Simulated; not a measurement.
# Pb: response to strain

Aim: deform Pb (zz strain of -3 %) and compute stress, forces and field gradients with LAPW, PAW and all-electron datasets made for the crystal.

Program: an electronic-structure code. Level of theory: DFT LDA, scalar-relativistic. These are calculated values, not measurements.

**1. The system as given**

The structure is cubic, space group Fd-3m (No. 227). The conventional cell has a = 6.878 Å, b = 6.878 Å, c = 6.878 Å, α = 90.00°, β = 90.00°, γ = 90.00°. Pb (site symmetry -43m) has 4 Pb at 2.98 Å as nearest neighbours.

Structure file:

```
CELL_PARAMETERS angstrom
0.00000 3.43900 3.43900
3.43900 0.00000 3.43900
3.43900 3.43900 0.00000
ATOMIC_POSITIONS crystal
Pb 0.00000 0.00000 0.00000
Pb 0.25000 0.25000 0.25000
```

Atoms are numbered in the order of the input: Pb1, Pb2.

**2. The deformed structure**

Space group Fd-3m before, I4_1/amd after.

**3. Full-potential LAPW**

input.yaml

```yaml
crystal:
  lattice:
    - [0.0, 3.4390000555, 3.3358300538]
    - [3.4390000555, 0.0, 3.3358300538]
    - [3.4390000555, 3.4390000555, 0.0]
  atoms:
    - { symbol: Pb, position: [0.0, 0.0, 0.0] }
    - { symbol: Pb, position: [0.25, 0.25, 0.25] }
kpoints:
  mp_grid: { grid: [8, 8, 8] }
  band_path:
    path:
      - [0.0, 0.0, 0.0]
      - [0.0, 0.5, 0.5]
      - [0.25, 0.75, 0.5]
      - [0.0, 0.5, 0.0]
      - [0.0, 0.0, 0.0]
      - [0.5, 0.5, 0.0]
      - [0.3828515251, 0.6171484749, 0.0]
      - [-0.3828515251, 0.3828515251, 0.0]
      - [0.0, 0.0, 0.0]
    npoints: 5
scf:
  occupations: { method: fermi_dirac, width: 0.05 }
hamiltonian:
  xc: lda
  pseudopotentials: { kind: all_electron, lapw: { basis_error: 0.00025 } }
output:
  forces: true
  stress: true
  eigenvalues: true
```

Run with:

```bash
> dft run input.yaml --threads 1 --pin off --max-ram 3072MiB --backend cpu --events-out ev --progress --plain --runs-dir out
```

The log of the run, shortened:

```text
LAPW: plane waves up to 8.467 Å⁻¹, error target 2.5e-4 eV per atom; small_component_spin mean_spin; Pb in spheres of 1.474 Å, 36 of its electrons in bands, Dirac shells []
[...]
Pseudopotentials: kind: all_electron
Pseudopotential: Pb, LAPW, valence charge 36, Koelling and Harmon's equation, gaussian nucleus
Functional definition: SPW92
[...]
Crystal: 2 atoms, lattice volume = 78.904 Å³
Basis set: ecut = 273.1215313477719 eV, 829 PW (Γ), exchange–correlation at level 2
Bands: 44, of which v1, the nominal top of the filled ones, is band 36 counted from 1 (35 counted from 0)
Symmetry: 16 space group operations
Space group: I41/amd (ITA 141), of the structure as read, at distance tolerance 4.3e-5 Å
k-points: 59 of 512
[...]
SCF iter   1: F=—  HF=-1135524.967023 eV  |F-HF|=—  |Δ(HF+E_count)|=         —  Δρ=1.16e-2  dr2=1.50e-1  ethr=2.08e-4  ⟨swp⟩=2.9  Hψ=15943  notcnv=0
[...]
the basis was enlarged: its passes take 218.5 KiB over the memory plan, 1 of 1 planned eigensolver slots
[...]
SCF iter   7: F=-1135524.903872 eV  HF=-1135524.903872 eV  |F-HF|=4.66e-10  |Δ(HF+E_count)|=   1.70e-8  Δρ=9.94e-7  dr2=7.55e-10  ethr=6.12e-11  ⟨swp⟩=3.0  Hψ=7422  notcnv=0
[...]
NSCF: frozen V_eff on 41 k-points
SCF converged after 7 iterations
Free energy (F): -1135524.903872 eV
[...]
E sigma→0 (E₀):  -1135524.902061 eV
Entropy (-TS):   -0.003621 eV (-1.810 meV/atom)
Fermi energy:    10.726150 eV
[...]
--- Forces (eV/Å), atoms counted from 1 ---
  atom   1  Pb    -0.00000000     0.00000000     0.00000000
  atom   2  Pb     0.00000000     0.00000000     0.00000000
[...]
--- Stress (GPa, compression-positive) ---
        0.118790       0.000000       0.000000
        0.000000       0.118790       0.000000
        0.000000       0.000000       0.486919
  P = ⅓ Tr σ = 0.2415 GPa (2.415 kbar)
--- Band table (eV; the first three rows and the last of 59) ---
[...]
```

Run time: 53 s. Hardware: 1 thread of Arm Neoverse V1, shared host; peak memory 0.5 GiB.

Result: pressure 0.24 GPa; no gap.

**4. PAW on the default files**

input.yaml

```yaml
crystal:
  lattice:
    - [0.0, 3.4390000555, 3.3358300538]
    - [3.4390000555, 0.0, 3.3358300538]
    - [3.4390000555, 3.4390000555, 0.0]
  atoms:
    - { symbol: Pb, position: [0.0, 0.0, 0.0] }
    - { symbol: Pb, position: [0.25, 0.25, 0.25] }
kpoints:
  mp_grid: { grid: [8, 8, 8] }
scf:
  occupations: { method: fermi_dirac, width: 0.05 }
hamiltonian:
  xc: lda
  pseudopotentials: { kind: paw }
output:
  forces: true
  stress: true
  eigenvalues: true
  efg: { contact_densities: true }
```

Run with:

```bash
> dft run input.yaml --threads 1 --pin off --max-ram 3072MiB --backend cpu --events-out ev --progress --plain --runs-dir out
```

The log of the run, shortened:

```text
Pb: output.efg is read without spin–orbit coupling, which moves field gradients at and beside such atoms by some per cent and up to a factor of two; PAW files take it under magnetization.noncollinear and magnetization.spin_orbit
[...]
Pseudopotentials: kind: paw
Pseudopotential: Pb, paw, valence charge 14, recommended cutoff 420 eV (normal)
[... 1 set-up line as earlier in the session ...]
[...]
Crystal: 2 atoms, lattice volume = 78.904 Å³
Basis set: ecut = 420 eV, 1519 PW (Γ)
Bands: 18, of which v1, the nominal top of the filled ones, is band 14 counted from 1 (13 counted from 0)
[... 2 set-up lines as earlier in the session ...]
k-points: 59 of 512
[...]
SCF iter   1: F=—  HF=-23204.090729 eV  |F-HF|=—  |Δ(HF+E_count)|=         —  Δρ=4.13e-3  dr2=9.62e-3  ethr=1.77e-3  ⟨swp⟩=6.2  Hψ=5638  notcnv=0
[...]
  atom   1  Pb    -0.00000000     0.00000000     0.00000000
  atom   2  Pb     0.00000000     0.00000000     0.00000000
[...]
--- Stress (GPa, compression-positive) ---
        0.113003       0.000000       0.000000
        0.000000       0.113003       0.000000
        0.000000       0.000000       0.481196
  P = ⅓ Tr σ = 0.2357 GPa (2.357 kbar)
--- PAW observables at the nuclei: V_zz in 10²¹ V/m², potentials from the cell's mean, atoms counted from 1 ---
  atom   1  Pb V_zz =    +2.101745   η = 0.0000   by run symmetry: allowed
            electrostatic potential = -17477.291706 V   contact ρ = 16468859.407595 e/Å³
  atom   2  Pb V_zz =    +2.101745   η = 0.0000   by run symmetry: allowed
            electrostatic potential = -17477.291706 V   contact ρ = 16468859.407595 e/Å³
--- Band table (eV; the first three rows and the last of 59) ---
  k-point 0: bands = ["-10.1202", "-10.0990", "-10.0990", "-10.0272", "-10.0151", "-9.5634", "-9.5634", "-9.5388", "-9.5298", "-9.5158", "-4.2918", "3.2045", "7.4250", "7.4250", "7.6168", "9.4124", "9.5454", "9.5454"]
[...]
```

Wall time 7 s (1 thread of Arm Neoverse V1, shared host); peak memory 0.4 GiB.

This run gives: pressure 0.24 GPa; no gap; Vzz Pb1 2.10 (η = 0.00) (10²¹ V/m²).

**5. All-electron PAW on datasets made for the crystal**

input.yaml: that of step 4 with these lines changed.

```diff
@@ -14,3 +14,3 @@
   xc: lda
-  pseudopotentials: { kind: paw }
+  pseudopotentials: { kind: all_electron, datasets: crystal }
 output:
```

Run with:

```bash
> dft run input.yaml --threads 1 --pin off --max-ram 3072MiB --backend cpu --events-out ev --progress --plain --runs-dir out
```

The log of the run, shortened:

```text
[...]
band count auto-derived: 19 (N_el = 28.0; filled up to band 14; 18 by the electrons, moments and atoms)
Pb: output.efg is read without spin–orbit coupling, which moves field gradients at and beside such atoms by some per cent and up to a factor of two; PAW files take it under magnetization.noncollinear and magnetization.spin_orbit
[...]
[... 1 set-up line as earlier in the session ...]
Pseudopotential: Pb, paw, valence charge 14, recommended cutoff 240 eV (normal), Koelling and Harmon's equation, gaussian nucleus
[... 1 set-up line as earlier in the session ...]
[...]
Crystal: 2 atoms, lattice volume = 78.904 Å³
Basis set: ecut = 240 eV, 653 PW (Γ)
Bands: 19, of which v1, the nominal top of the filled ones, is band 14 counted from 1 (13 counted from 0)
[... 2 set-up lines as earlier in the session ...]
k-points: 59 of 512
[...]
  atom   1  Pb    -0.00000000     0.00000000     0.00000000
  atom   2  Pb    -0.00000000     0.00000000     0.00000000
[...]
--- Stress (GPa, compression-positive) ---
        0.118851       0.000000       0.000000
        0.000000       0.118851       0.000000
        0.000000       0.000000       0.486860
  P = ⅓ Tr σ = 0.2415 GPa (2.415 kbar)
--- PAW observables at the nuclei: V_zz in 10²¹ V/m², potentials from the cell's mean, atoms counted from 1 ---
  atom   1  Pb V_zz =    +2.106817   η = 0.0000   by run symmetry: allowed
            electrostatic potential = -17470.543574 V   contact ρ = 16457080.397312 e/Å³
  atom   2  Pb V_zz =    +2.106817   η = 0.0000   by run symmetry: allowed
            electrostatic potential = -17470.543574 V   contact ρ = 16457080.397312 e/Å³
--- Band table (eV; the first three rows and the last of 59) ---
  k-point 0: bands = ["-6.5025", "-6.4809", "-6.4809", "-6.4092", "-6.3967", "-5.9450", "-5.9450", "-5.9208", "-5.9111", "-5.8975", "-0.6742", "6.8267", "11.0425", "11.0425", "11.2344", "13.0303", "13.1632"]
[...]
```

It took 11 s on 1 thread of Arm Neoverse V1, shared host; peak memory 0.42 GiB.

This run gives: pressure 0.24 GPa; no gap; Vzz Pb1 2.11 (η = 0.00) (10²¹ V/m²).

**6. Side by side**

Stress (GPa, compression positive):

```csv
method,xx,yy,zz,yz,xz,xy
LAPW,0.12,0.12,0.49,0.00,0.00,0.00
PAW,0.11,0.11,0.48,0.00,0.00,0.00
crystal datasets,0.12,0.12,0.49,0.00,0.00,0.00
```

```
          method  pressure (GPa)  Vzz Pb1 (10²¹ V/m²)  SCF cycles, all passes
            LAPW            0.24                    –                       7
             PAW            0.24                 2.10                       6
crystal datasets            0.24                 2.11                       8
```

**7. What came out**

| quantity | value |
| --- | --- |
| pressure | LAPW 0.24, PAW 0.24, crystal datasets 0.24 GPa |
| largest shear or deviatoric stress (LAPW) | 0.25 GPa |

What this shows: The largest part of the stress beyond the pressure is 0.25 GPa in size, in the zz component; the atoms are carried along and not relaxed. No run of the undeformed cell stands beside it, so the pressure holds what the given cell had before the change. PAW: stress within 0.01 GPa of LAPW. Crystal datasets: stress within 0.01 GPa of LAPW. Spin-orbit coupling is left out, though the cell holds Pb; in elements this heavy it can shift bands and gaps by tenths of an eV.
